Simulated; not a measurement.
# SnS2: the cost of one run

Computed with an electronic-structure code (DFT PBE+D3(BJ), scalar-relativistic, plane waves, PAW, unless a step's input says otherwise).

4 further runs of the same task are left out: 4 set aside as unsound or not needed.

### Step 1. The system as given

Symmetry: P-3m1, No. 164, trigonal system. The conventional cell has a = 3.665 Å, b = 3.665 Å, c = 31.912 Å, α = 90.00°, β = 90.00°, γ = 120.00°. Around S (site symmetry 3m) lie 3 Sn at 2.58 Å. Sn (site symmetry -3m) has 6 S at 2.58 Å as nearest neighbours.

Structure file:

```cif
data_structure
_symmetry_space_group_name_H-M 'P 1'
_symmetry_Int_Tables_number 1
_cell_length_a 3.6648
_cell_length_b 3.6648
_cell_length_c 31.9123
_cell_angle_alpha 90.000
_cell_angle_beta 90.000
_cell_angle_gamma 120.000
_cell_volume 371.18
loop_
_atom_site_label
_atom_site_type_symbol
_atom_site_fract_x
_atom_site_fract_y
_atom_site_fract_z
_atom_site_occupancy
S1 S 0.33333 0.66667 0.45349 1
Sn1 Sn 0.00000 0.00000 0.50000 1
S2 S 0.66667 0.33333 0.54651 1
```

This is the layer as relaxed in an earlier run (-7830.1665 eV a cell), gap on the mesh 1.64 eV, ionisation potential 6.77 eV, electron affinity 5.13 eV.

### Step 2. Level of theory: PBE+D3(BJ) with spin-orbit coupling

Along c the cell is not periodic, so the sheet has no images above or below.

input.yaml

```yaml
crystal:
  lattice:
    - [3.6647845978, 0.0, 0.0]
    - [-1.8323922989, 3.1737965611, 0.0]
    - [0.0, 0.0, 31.9122888809]
  atoms:
    - { symbol: S, position: [0.3333333333, 0.6666666667, 0.4534924676] }
    - { symbol: Sn, position: [0.0, 0.0, 0.5] }
    - { symbol: S, position: [0.6666666667, 0.3333333333, 0.5465075324] }
  periodic: [true, true, false]
basis:
  ecutwfc: 420
kpoints:
  mp_grid: { grid: [9, 9, 1] }
  band_path:
    path:
      - [0, 0, 0]
      - [0.5, 0, 0]
      - [0.333333333333, 0.333333333333, 0]
      - [0, 0, 0]
    npoints: 16
hamiltonian:
  xc: pbe
  dispersion: d3bj
scf:
  occupations: { method: gaussian, width: 0.02 }
output:
  forces: true
  stress: true
  eigenvalues: true
  populations: true
magnetization:
  noncollinear: true
  spin_orbit: true
```

**Question.** How long does this run take on 1 thread of an Arm CPU, shared host, and how much memory does it need?

About 4 min, with a peak of 1 GiB.
